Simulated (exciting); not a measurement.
A run of exciting sodium:

File run_exciting.py:

```python
import subprocess
import xml.etree.ElementTree as ET
from ase.io import read
from ase.units import Bohr

atoms = read("TePd3.cif")
import spglib
from ase import Atoms
cell, positions, numbers = spglib.find_primitive((atoms.cell[:], atoms.get_scaled_positions(), atoms.numbers), symprec=1e-5)
atoms = Atoms(numbers, cell=cell, scaled_positions=positions, pbc=True)
rmt = {'Te': 1.84, 'Pd': 1.84}  # bohr
tasks = """
<groundstate do="fromscratch" ngridk="4 4 4" rgkmax="8" gmaxvr="14" lmaxapw="10" lmaxmat="10" lmaxvr="8" stype="Gaussian" swidth="0.00367493" nempty="26" ValenceRelativity="iora*" epsengy="1e-05" epspot="1e-05" maxscl="60" outputlevel="normal" lradstep="2" lmaxinr="3">
  <libxc exchange="XC_GGA_X_RGE2" correlation="XC_GGA_C_RGE2"/>
</groundstate>
<properties>
  <chargedensityplot>
    <plot3d>
      <box grid="23 23 24">
        <origin coord="0 0 0"/>
        <point coord="1 0 0"/>
        <point coord="0 1 0"/>
        <point coord="0 0 1"/>
      </box>
    </plot3d>
  </chargedensityplot>
  <elfplot>
    <plot3d>
      <box grid="23 23 24">
        <origin coord="0 0 0"/>
        <point coord="1 0 0"/>
        <point coord="0 1 0"/>
        <point coord="0 0 1"/>
      </box>
    </plot3d>
  </elfplot>
  <exccplot>
    <plot3d>
      <box grid="23 23 24">
        <origin coord="0 0 0"/>
        <point coord="1 0 0"/>
        <point coord="0 1 0"/>
        <point coord="0 0 1"/>
      </box>
    </plot3d>
  </exccplot>
</properties>
"""

root = ET.Element("input")
ET.SubElement(root, "title").text = "TePd3"
structure = ET.SubElement(root, "structure", speciespath="./", tshift="false")
crystal = ET.SubElement(structure, "crystal", scale="1.0")
for vector in atoms.cell / Bohr:
    ET.SubElement(crystal, "basevect").text = " ".join(f"{x:.12f}" for x in vector)
symbols = atoms.get_chemical_symbols()
for element in dict.fromkeys(symbols):
    species = ET.SubElement(structure, "species", speciesfile=element + ".xml", rmt=str(rmt[element]))
    for symbol, position in zip(symbols, atoms.get_scaled_positions(wrap=False)):
        if symbol == element:
            ET.SubElement(species, "atom", coord=" ".join(f"{x:.12f}" for x in position))
root.extend(ET.fromstring("<tasks>" + tasks + "</tasks>"))
ET.indent(root)
ET.ElementTree(root).write("input.xml")
subprocess.run(["exciting_smp"], check=True)
```

Contents of TePd3.cif:

```cif
data_TePd3
_cell_length_a 4.51309492
_cell_length_b 4.54781208
_cell_length_c 4.62092320
_cell_angle_alpha 60.67100471
_cell_angle_beta 61.89942189
_cell_angle_gamma 61.44363943
_space_group_name_H-M_alt 'P-1'
_space_group_name_Hall '-P 1'
_space_group_IT_number 2
loop_
_space_group_symop_operation_xyz
'x,y,z'
'-x,-y,-z'
loop_
_atom_site_label
_atom_site_type_symbol
_atom_site_symmetry_multiplicity
_atom_site_Wyckoff_symbol
_atom_site_fract_x
_atom_site_fract_y
_atom_site_fract_z
_atom_site_occupancy
Te1 Te 1 a 0.0000000000 0.0000000000 0.0000000000 1
Pd1 Pd 1 h 0.5000000000 0.5000000000 0.5000000000 1
Pd2 Pd 2 i 0.7500000000 0.7500000000 0.7500000000 1
```

Potentials or basis: all-electron LAPW+lo, shipped species files, valence relativity iora*.

The run is started by

```bash
$ OMP_NUM_THREADS=1 python run_exciting.py
```

Hardware: 1 thread of Intel(R) Xeon(R) Platinum 8488C (Sapphire Rapids) (shared host).

Task: Estimate the wall time of this run.

Result: It took 8.5 min on 1 thread of Intel(R) Xeon(R) Platinum 8488C (Sapphire Rapids) (shared host), peak memory 0.21 GiB. Counts: scf iterations 20, plane waves 655.
